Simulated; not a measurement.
# ScAl3: symmetry broken, then relaxed, part 3 of 3

The task, for ScAl3: disturb the structure and relax it again.

DFT r2SCAN, scalar-relativistic, plane waves, PAW. The steps go on from the part before.

## (6) The reference: the undisturbed cell on the scan's mesh

Input file input.yaml:

```yaml
crystal:
  lattice:
    - [4.0855365693, 0.0, 0.0]
    - [0.0, 4.0855365693, 0.0]
    - [0.0, 0.0, 4.0855365693]
  atoms:
    - { symbol: Sc, position: [0.0, 0.0, 0.0] }
    - { symbol: Al, position: [0.5, 0.0, 0.5] }
    - { symbol: Al, position: [0.0, 0.5, 0.5] }
    - { symbol: Al, position: [0.5, 0.5, 0.0] }
basis:
  ecutwfc: 500
kpoints:
  mp_grid: { grid: [8, 8, 8] }
hamiltonian:
  xc: r2scan
scf:
  occupations: { method: gaussian, width: 0.15 }
output:
  forces: true
  stress: true
  eigenvalues: true
```

On the command line:

```sh
> dft run input.yaml --threads 2 --pin off --max-ram 5120MiB --backend cpu --events-out ev --progress --plain --runs-dir out
```

Standard output:

```text
Warning: RAYON_NUM_THREADS=2 ignored (pool sized by the plan → 2); use --threads N
Engine: dft, aarch64-unknown-linux-gnu
Pseudopotentials: kind: paw
Pseudopotential: Sc, paw, valence charge 11, recommended cutoff 500 eV (meta_gga), Sc.paw
Pseudopotential: Al, paw, valence charge 3, recommended cutoff 500 eV (meta_gga), Al.paw
Functional definition: r2SCAN
  parameter k0 = 0.174
  parameter k1 = 0.065
  parameter a1 = 4.9479
  exchange = r2scan_x(k0 = k0, k1 = k1, a1 = a1)
  correlation = r2scan_c
Crystal: 4 atoms, lattice volume = 68.194 Å³
Basis set: ecut = 500 eV, 1743 PW (Γ), exchange–correlation on 120×120×120 points (64 copies of the dense FFT grid, shifted against one another)
Bands: 14, of which v1, the nominal top of the filled ones, is band 10 counted from 1 (9 counted from 0)
Symmetry: 48 space group operations
Space group: Pm-3m (ITA 221), of the structure as read, at distance tolerance 4.1e-5 Å
k-points: 35 of 512
Non-local potential: Sc, projectors of the file, l = 0: 3, l = 1: 2, l = 2: 3, l = 3: 1
Non-local potential: Al, projectors of the file, l = 0: 2, l = 1: 2, l = 2: 1
PAW form: soft (Blöchl's): semilocal exchange-correlation on the pseudo side does not see the compensation charge
PAW frozen core: Sc, regenerated for the run's functional (the file was generated under x = pbe(κ = 0.804, μ = 0.2195149727645171), c = pbe(β = 0.06672455060314922))
PAW frozen core: Al, regenerated for the run's functional (the file was generated under x = pbe(κ = 0.804, μ = 0.2195149727645171), c = pbe(β = 0.06672455060314922))
PAW one-centre angular grid: Sc, 590 points (default); XC on 160 Gauss nodes
PAW one-centre angular grid: Al, 302 points (default); XC on 160 Gauss nodes
Initial density: superposition of atomic densities (neutral atoms: chi_scale 0, normalization atom), corrected by the library's trained network
Initial wavefunctions: pseudopotential atomic-orbital guess
Functional: x = r2scan, c = r2scan; τ floored in thin density (d = 2e-4 eV/Å³)
SCF iter   1: F=—  HF=-3763.707888 eV  |F-HF|=—  |Δ(HF+E_count)|=         —  Δρ=6.16e-3  dr2=2.36e-2  dr2_τ=2.23e-2  ethr=1.77e-3  ⟨swp⟩=5.2  Hψ=2800  notcnv=0
preconditioner: auto → Kerker (q_TF=auto, 2.224 Å⁻¹)  [metal: Δε(μ)=0.092 eV  Ē_g=6.026 eV  σ=0.150 eV  W_gap=0.31  n_scr=18 (ndim 8)  ℏωp=15.6 eV  f_vac=0.000  D(μ)=1.27/eV (n_scr^D=6)]
SCF iter   2: F=—  HF=-3763.776701 eV  |F-HF|=—  |Δ(HF+E_count)|=   6.88e-2  Δρ=3.18e-3  dr2=8.02e-3  dr2_τ=1.86e-4  ethr=1.18e-4  ⟨swp⟩=2.0  Hψ=1225  notcnv=0  defer=1
SCF iter   3: F=—  HF=-3763.775299 eV  |F-HF|=—  |Δ(HF+E_count)|=   1.40e-3  Δρ=9.69e-4  dr2=9.46e-4  dr2_τ=3.24e-5  ethr=4.01e-5  ⟨swp⟩=2.0  Hψ=807  notcnv=0  defer=1
SCF iter   4: F=—  HF=-3763.775131 eV  |F-HF|=—  |Δ(HF+E_count)|=   1.68e-4  Δρ=1.69e-4  dr2=2.46e-5  dr2_τ=4.10e-7  ethr=4.73e-6  ⟨swp⟩=2.6  Hψ=828  notcnv=0  defer=1
SCF iter   5: F=—  HF=-3763.775137 eV  |F-HF|=—  |Δ(HF+E_count)|=   6.10e-6  Δρ=3.46e-5  dr2=7.94e-7  dr2_τ=4.16e-8  ethr=1.23e-7  ⟨swp⟩=2.0  Hψ=701  notcnv=0  defer=1
SCF iter   6: F=—  HF=-3763.775139 eV  |F-HF|=—  |Δ(HF+E_count)|=   2.05e-6  Δρ=1.41e-5  dr2=1.72e-7  dr2_τ=3.42e-9  ethr=5.00e-10  ⟨swp⟩=5.8  Hψ=2296  notcnv=0
SCF iter   7: F=-3763.775139 eV  HF=-3763.775139 eV  |F-HF|=1.61e-8  |Δ(HF+E_count)|=   4.00e-7  Δρ=4.34e-6  dr2=2.24e-8  dr2_τ=2.26e-10  ethr=5.00e-10  ⟨swp⟩=4.7  Hψ=1895  notcnv=0
SCF 1 converged in 7 iterations: F = -3763.775139 eV  dr2 = 2.24e-8
SCF converged after 7 iterations
Free energy (F): -3763.775139 eV
Harris-Foulkes:  -3763.775139 eV  (|F-HF|=1.61e-8)
Internal energy: -3763.761244 eV  (E = F + TS)
E sigma→0 (E₀):  -3763.768192 eV
Entropy (-TS):   -0.013895 eV (-3.474 meV/atom)
Fermi energy:    9.348839 eV
--- Per-component energies (eV) ---
  E_band       = -138.065237
  E_kinetic    = 334.056046
  E_local      = -1001.602877  (includes V_loc(G=0)·N_el)
  E_nonlocal   = 111.696792
  E_hartree    = 387.632553
  E_xc         = -212.066298
  E_vxc        = -237.131548  (∫ρ·V_xc dr)
  E_paw        = -2384.352421  (= ΣΔE_a)
  E_vpaw       = -133.158754  (= ΣTr[D̂ρ^β])
  E_aug_tail   = 0.000002  (compensation charges beyond the density's cutoff)
  E_vtau       = 12.812795  (kinetic-family band-sum trace: ∫τ·v_τ [+ j·A + Jᵃ·Aᵃ] dr)
  E_ewald      = -998.706225
  E_core_change = -0.418816  (= ΣΔE_core)
  E_smearing   = -0.013895  (= −TS)
  E_closure    = 0.000000  (closes the sum)
  Σ components = -3763.775139   (vs F -3763.775139, Δ=0.00e0)
--- Forces (eV/Å), atoms counted from 1 ---
  atom   1  Sc    -0.00000000     0.00000000    -0.00000000
  atom   2  Al     0.00000000     0.00000000    -0.00000000
  atom   3  Al     0.00000000     0.00000000     0.00000000
  atom   4  Al     0.00000000     0.00000000    -0.00000000
  max |Σ_I F_I| component: 1.20e-30 eV/Å
--- Stress (GPa, compression-positive) ---
        0.051451      -0.000000       0.000000
        0.000000       0.051451       0.000000
        0.000000       0.000000       0.051451
  P = ⅓ Tr σ = 0.0515 GPa (0.515 kbar)
--- Band table (eV; the first three rows and the last of 35) ---
  k-point 0: bands = ["-41.7936", "-19.5143", "-19.5143", "-19.5143", "-1.3396", "6.5993", "6.5993", "7.2892", "7.2892", "7.2892", "10.6311", "10.7258", "10.7258", "10.7258"]
  k-point 1: bands = ["-41.7934", "-19.5194", "-19.5139", "-19.5139", "-1.1875", "5.4019", "6.7144", "7.3151", "7.3151", "8.1103", "10.6242", "10.6242", "10.7751", "11.2288"]
  k-point 2: bands = ["-41.7929", "-19.5319", "-19.5129", "-19.5129", "-0.7389", "3.8486", "7.0390", "7.3757", "7.3757", "8.9767", "10.4357", "10.4357", "10.9008", "12.0862"]
  k-point 34: bands = ["-41.7896", "-19.5398", "-19.5398", "-19.5398", "4.3037", "4.3037", "4.3037", "4.4715", "6.0251", "6.0251", "6.0251", "10.3889", "12.2075", "12.2075"]
```

Run time: 2.4 s. Hardware: 2 threads of Arm Neoverse V2, shared host; peak memory 0.46 GiB.

The reference gives a free energy of -3763.7751 eV, pressure 0.05 GPa, largest force 0.000 eV/Å and gap on the mesh none (metal).

## (7) Breaking the symmetry

Cell sheared at random, sigma 0.06, atoms nudged by 0.01 Å. Displacements in the unstrained cell, with the mean shift removed:

| atom | ux (Å) | uy (Å) | uz (Å) |
| --- | --- | --- | --- |
| Sc1 | -0.011 | 0.000 | -0.003 |
| Al2 | 0.008 | -0.001 | -0.001 |
| Al3 | 0.004 | -0.011 | 0.011 |
| Al4 | -0.001 | 0.011 | -0.007 |

Strain (xx, yy, zz, yz, xz, xy; engineering shear): (-0.0610, 0.0725, -0.0115, -0.1506, 0.0466, -0.0269).

## (8) The disturbed cell, one point

Input file input.yaml:

```yaml
crystal:
  lattice:
    - [3.8364264546, -0.0549892927, 0.0951411283]
    - [-0.0549892927, 4.3815552474, -0.3076479972]
    - [0.0951411283, -0.3076479972, 4.0386280059]
  atoms:
    - { symbol: Sc, position: [-0.0026203122, 0.000120971, -0.0007698575] }
    - { symbol: Al, position: [0.5020124316, -0.0003390574, 0.4998275252] }
    - { symbol: Al, position: [0.0008639782, 0.4974188491, 0.5026093365] }
    - { symbol: Al, position: [0.4997439024, 0.5027992374, -0.0016670042] }
basis:
  ecutwfc: 500
kpoints:
  mp_grid: { grid: [8, 8, 8] }
hamiltonian:
  xc: r2scan
scf:
  occupations: { method: gaussian, width: 0.15 }
output:
  forces: true
  stress: true
  eigenvalues: true
  write_density: true
  write_potential: true
  elf: true
  volumetric_format: npy
```

On the command line:

```sh
> dft run input.yaml --threads 2 --pin off --max-ram 5120MiB --backend cpu --events-out ev --progress --plain --runs-dir out
```

Standard output:

```text
Warning: RAYON_NUM_THREADS=2 ignored (pool sized by the plan → 2); use --threads N
[... 10 set-up lines as earlier in the session ...]
Crystal: 4 atoms, lattice volume = 67.476 Å³
Basis set: ecut = 500 eV, 1703 PW (Γ), exchange–correlation on 120×144×120 points (64 copies of the dense FFT grid, shifted against one another)
Bands: 14, of which v1, the nominal top of the filled ones, is band 10 counted from 1 (9 counted from 0)
[... 1 set-up line as earlier in the session ...]
Space group: P1 (ITA 1), of the structure as read, at distance tolerance 4.1e-5 Å
k-points: 260 of 512 (time reversal used)
[... 10 set-up lines as earlier in the session ...]
SCF iter   1: F=—  HF=-3763.141849 eV  |F-HF|=—  |Δ(HF+E_count)|=         —  Δρ=7.41e-3  dr2=3.95e-2  dr2_τ=2.35e-2  ethr=1.77e-3  ⟨swp⟩=5.2  Hψ=21518  notcnv=0
preconditioner: auto → Kerker (q_TF=auto, 2.228 Å⁻¹)  [metal: Δε(μ)=0.005 eV  Ē_g=5.985 eV  σ=0.150 eV  W_gap=0.02  n_scr=14 (ndim 8)  ℏωp=15.7 eV  f_vac=0.000  D(μ)=1.39/eV (n_scr^D=6)]
SCF iter   2: F=—  HF=-3763.207651 eV  |F-HF|=—  |Δ(HF+E_count)|=   6.58e-2  Δρ=3.18e-3  dr2=7.02e-3  dr2_τ=3.70e-4  ethr=1.97e-4  ⟨swp⟩=2.0  Hψ=9099  notcnv=0  defer=1
SCF iter   3: F=—  HF=-3763.206886 eV  |F-HF|=—  |Δ(HF+E_count)|=   7.65e-4  Δρ=1.28e-3  dr2=1.25e-3  dr2_τ=3.34e-5  ethr=3.51e-5  ⟨swp⟩=2.5  Hψ=5488  notcnv=0  defer=1
SCF iter   4: F=—  HF=-3763.206696 eV  |F-HF|=—  |Δ(HF+E_count)|=   1.90e-4  Δρ=2.29e-4  dr2=4.31e-5  dr2_τ=7.20e-7  ethr=6.26e-6  ⟨swp⟩=2.0  Hψ=5228  notcnv=0  defer=1
SCF iter   5: F=—  HF=-3763.206688 eV  |F-HF|=—  |Δ(HF+E_count)|=   8.48e-6  Δρ=4.10e-5  dr2=1.23e-6  dr2_τ=7.02e-8  ethr=2.15e-7  ⟨swp⟩=2.3  Hψ=5585  notcnv=0  defer=1
SCF iter   6: F=-3763.206688 eV  HF=-3763.206688 eV  |F-HF|=1.79e-8  |Δ(HF+E_count)|=   2.93e-7  Δρ=8.59e-6  dr2=7.69e-8  dr2_τ=1.77e-9  ethr=5.00e-10  ⟨swp⟩=8.8  Hψ=25283  notcnv=0
SCF 1 converged in 6 iterations: F = -3763.206688 eV  dr2 = 7.69e-8
SCF converged after 6 iterations
Free energy (F): -3763.206688 eV
Harris-Foulkes:  -3763.206688 eV  (|F-HF|=1.79e-8)
Internal energy: -3763.191025 eV  (E = F + TS)
E sigma→0 (E₀):  -3763.198857 eV
Entropy (-TS):   -0.015663 eV (-3.916 meV/atom)
Fermi energy:    9.277737 eV
--- Per-component energies (eV) ---
  E_band       = -136.107904
  E_kinetic    = 335.408818
  E_local      = -1002.298653  (includes V_loc(G=0)·N_el)
  E_nonlocal   = 112.600998
  E_hartree    = 388.280177
  E_xc         = -212.467519
  E_vxc        = -237.790060  (∫ρ·V_xc dr)
  E_paw        = -2384.663808  (= ΣΔE_a)
  E_vpaw       = -133.493368  (= ΣTr[D̂ρ^β])
  E_aug_tail   = 0.000003  (compensation charges beyond the density's cutoff)
  E_vtau       = 12.912342  (kinetic-family band-sum trace: ∫τ·v_τ [+ j·A + Jᵃ·Aᵃ] dr)
  E_ewald      = -999.632224
  E_core_change = -0.418816  (= ΣΔE_core)
  E_smearing   = -0.015663  (= −TS)
  E_closure    = 0.000000  (closes the sum)
  Σ components = -3763.206688   (vs F -3763.206688, Δ=0.00e0)
--- Forces (eV/Å), atoms counted from 1 ---
  atom   1  Sc     0.16329093     0.04806135     0.00945360
  atom   2  Al    -0.12202636    -0.00885809     0.01435721
  atom   3  Al     0.00630071     0.03651342    -0.08241599
  atom   4  Al    -0.04757193    -0.07572374     0.05862032
  max |Σ_I F_I| component: 1.51e-5 eV/Å
--- Stress (GPa, compression-positive) ---
        8.953413       2.111154      -5.554116
        2.111154      -4.365663       7.801514
       -5.554115       7.801514       7.857316
  P = ⅓ Tr σ = 4.1484 GPa (41.484 kbar)
--- Band table (eV; the first three rows and the last of 260) ---
  k-point 0: bands = ["-41.6876", "-19.4563", "-19.4140", "-19.3775", "-1.2949", "6.0754", "6.3990", "7.2607", "7.7075", "8.4309", "10.0977", "10.8872", "10.9701", "11.1834"]
  k-point 1: bands = ["-41.6873", "-19.4563", "-19.4193", "-19.3771", "-1.1358", "5.4531", "6.5852", "6.6502", "8.3879", "8.4780", "9.9829", "10.9225", "10.9902", "11.6471"]
  k-point 2: bands = ["-41.6867", "-19.4573", "-19.4313", "-19.3762", "-0.6663", "4.0135", "6.4998", "7.0308", "8.3694", "9.0107", "9.7011", "10.8987", "11.1254", "12.2732"]
  k-point 259: bands = ["-41.6825", "-19.4679", "-19.4366", "-19.4297", "3.5646", "4.5487", "4.5595", "5.2256", "5.4398", "6.4562", "6.7925", "10.4081", "11.9683", "12.7011"]
```

Run time: 30 s. Hardware: 2 threads of Arm Neoverse V2, shared host; peak memory 0.71 GiB.

Density in a lattice plane of the grid's cell (edges 3.84 and 4.05 Å, at 0.000 of the third edge), which holds Sc and Al.

Ten even steps from ' ' (0.06 e/Å³) to '@' (7.35 e/Å³):
```
@@@@##++::                          ::++##@@
####++--..                          ..--++##
==--::..                              ..::--
......                                    ..
                                            
                                            
                                            
                                            
                                            
                                            
                                            
                                            
                                            
                                            
                                            
....                                    ....
==--::..                              ..::--
##**++::..                          ..--++##
@@@@##==::                        ..::++%%@@
@@@@%%++::                        ..::++%%@@
```
Columns run along the first of these edges and rows up along the second, over one cell in 22 and 20 even steps from the bottom left corner. Atoms in the plane (fractional): Sc at (1.00, 1.00), Al at (0.50, 0.50).

ELF in the same plane.

Ten even steps from '0' (0.00) to '9' (0.73):
```
2479841123555321148984
7899731135666531137998
9997421357787642124799
6654223578999864211356
2211235789999886531111
0112457887767777653211
2234678764222457776432
4456888630000135787654
5567897410111014788765
6678897410222014799876
5567887410111014798866
4456787631000026888754
2234677754222357876432
0112356777767788754211
2111135688999987532112
6642113578999875322456
9997311356788753225899
7999631135666531147998
2489841123555321158974
0169841013454310158961
```
Columns run along the first of these edges and rows up along the second, over one cell in 22 and 20 even steps from the bottom left corner. Atoms in the plane (fractional): Sc at (1.00, 1.00), Al at (0.50, 0.50).

Both are smooth fields of the valence electrons: close to the nuclei they are not physical.

Outside the cores ELF peaks at 0.81 on the Al–Al line, 1.1 Å from Al.

## (9) Variant: hubbard.sites [{species: Sc, l: d, u_eff: 6.0}], hubbard.double_counting amf

input.yaml: that of step 8 with these lines changed.

```diff
@@ -16,2 +16,3 @@
   xc: r2scan
+  hubbard: { sites: [{ species: Sc, l: d, u_eff: 6.0 }], double_counting: amf }
 scf:
@@ -20,7 +21,3 @@
   forces: true
+  eigenvalues: true
   stress: true
-  eigenvalues: true
-  write_density: true
-  write_potential: true
-  elf: true
-  volumetric_format: npy
```

On the command line:

```sh
> dft run input.yaml --threads 2 --pin off --max-ram 5120MiB --backend cpu --events-out ev --progress --plain --runs-dir out
```

Standard output (excerpt; [...] marks lines left out):

```text
Warning: RAYON_NUM_THREADS=2 ignored (pool sized by the plan → 2); use --threads N
Sc: projections on atomic orbitals take those of the free atom [Ne] 3s2 3p6 3d1 4s2, of charge +0.00 (hamiltonian.pseudopotentials.projection_atoms); the dataset's partial waves leave at most 3.7e-7 of an orbital's norm unspanned inside its sphere
[...]
  atom   4  Al    -0.04655607    -0.07523776     0.05984480
[...]
--- Stress (GPa, compression-positive) ---
        8.802242       2.118403      -4.621931
        2.118399      -3.262816       6.794620
       -4.621944       6.794612       7.312525
  P = ⅓ Tr σ = 4.2840 GPa (42.840 kbar)
--- Band table (eV; the first three rows and the last of 260) ---
  k-point 0: bands = ["-41.4794", "-19.3031", "-19.2101", "-19.1519", "-1.3045", "6.1988", "6.3895", "7.4336", "7.7013", "8.4256", "10.2622", "10.4737", "11.0971", "11.1395"]
[...]
Occupation matrices written to <dir>
```

Run time: 32 s. Hardware: 2 threads of Arm Neoverse V2, shared host; peak memory 0.98 GiB.

| run | ending | energy change | pressure (GPa) | gap (eV) | force (eV/Å) | cycles | time |
| --- | --- | --- | --- | --- | --- | --- | --- |
| step 8 | converged | 0 | 4.1 | 0.00 | 0.17 | 6 | 30 s |
| variant | converged | -27.5 meV/atom (U changed: no physical gain or loss) | 4.3 | 0.00 | 0.17 | 10 | 32 s |

Changing the Hubbard U moves the energy by -27.5 meV/atom. The U term adds an energy of its own, so the shift says nothing about which run is better.

## (10) Relaxing from there

input.yaml: that of step 8 with these lines changed.

```diff
@@ -22,5 +22,5 @@
   eigenvalues: true
-  write_density: true
-  write_potential: true
-  elf: true
-  volumetric_format: npy
+relax:
+  adjacent_minimum: "off"
+  f_tol: 0.01
+  max_steps: 80
```

On the command line:

```sh
> dft run input.yaml --threads 2 --pin off --max-ram 5120MiB --backend cpu --events-out ev --progress --plain --runs-dir out
```

Standard output (excerpt; [...] marks lines left out):

```text
Warning: output.stress: scf.convergence.dr2_threshold = 1e-7 eV (the SCF's general default) is looser than the 4e-10 eV advised for a printed stress (1e-10 eV for each atom of the cell: 4). What an SCF threshold leaves in a stress goes as its square root, and in the free energy as the [...]
Warning: RAYON_NUM_THREADS=2 ignored (pool sized by the plan → 2); use --threads N
[...]
[... 3 set-up lines as earlier in the session ...]
[...]
  k-point 0: bands = ["-41.6872", "-19.4559", "-19.4136", "-19.3771", "-1.2949", "6.0763", "6.4000", "7.2605", "7.7067", "8.4309", "10.0986", "10.8877", "10.9707", "11.1836"]
[...]
--- Relaxed structure (4 steps of the walk, 4 accepted, 0 SCFs on fresh bases) ---
  F+E_penalty+E_count = -3763.20933278 eV   max|allowed force component| = 2.641e-3 eV/Å
  atoms:
    - { symbol: Sc, position: [2.139721220398444e-5, 7.955243028170867e-5, -3.651407427927034e-5] }
    - { symbol: Al, position: [0.5000078430693402, -8.958054730427711e-5, 0.5000046920667556] }
    - { symbol: Al, position: [-3.136329619719477e-5, 0.4999679294253582, 0.5000805903797153] }
    - { symbol: Al, position: [0.500002123014653, 0.5000420987916643, -4.876837219191035e-5] }
```

Wall time 98 s (2 threads of Arm Neoverse V2, shared host); peak memory 0.75 GiB.

Step by step:

| step | E - E(step 1) (eV/cell) | largest force component (eV/Å) |
| --- | --- | --- |
| 1 | 0.0000 | 0.1633 |
| 2 | -0.0001 | 0.2248 |
| 3 | -0.0026 | 0.0026 |
| 4 | -0.0026 | 0.0026 |

Step 1 is the start.

## (11) Summary of results

This closing draws on all 3 parts. Changes of volume or cell count from the first structure of part 1.

| quantity | value |
| --- | --- |
| cost of the disturbance (symmetry broken, then relaxed, step 3) | 308.9 meV/atom |
| end of the relaxation, from the reference (symmetry broken, then relaxed, step 3) | -0.0 meV/atom |
| final space group (symmetry broken, then relaxed, step 3) | Pm-3m (tolerance 0.05 Å; reference Pm-3m) |
| volume change (symmetry broken, then relaxed, step 3) | +0.00 % |
| cost of the disturbance (symmetry broken, then relaxed, step 7) | 142.1 meV/atom |
| end of the relaxation, from the reference (symmetry broken, then relaxed, step 7) | +141.5 meV/atom |
| final space group (symmetry broken, then relaxed, step 7) | P-1 (tolerance 0.05 Å; reference Pm-3m) |
| step 9, run with hubbard.sites [{species: Sc, l: d, u_eff: 6.0}], hubbard.double_counting amf (against step 8) | -27.5 meV/atom |

What this shows: Symmetry broken, then relaxed, step 3: the relaxation returns to the undisturbed structure, within 1.5 meV/atom: a sign of a true local minimum against this disturbance. Symmetry broken, then relaxed, step 7: it ends 141.5 meV/atom above the reference, since the strained cell was held fixed.
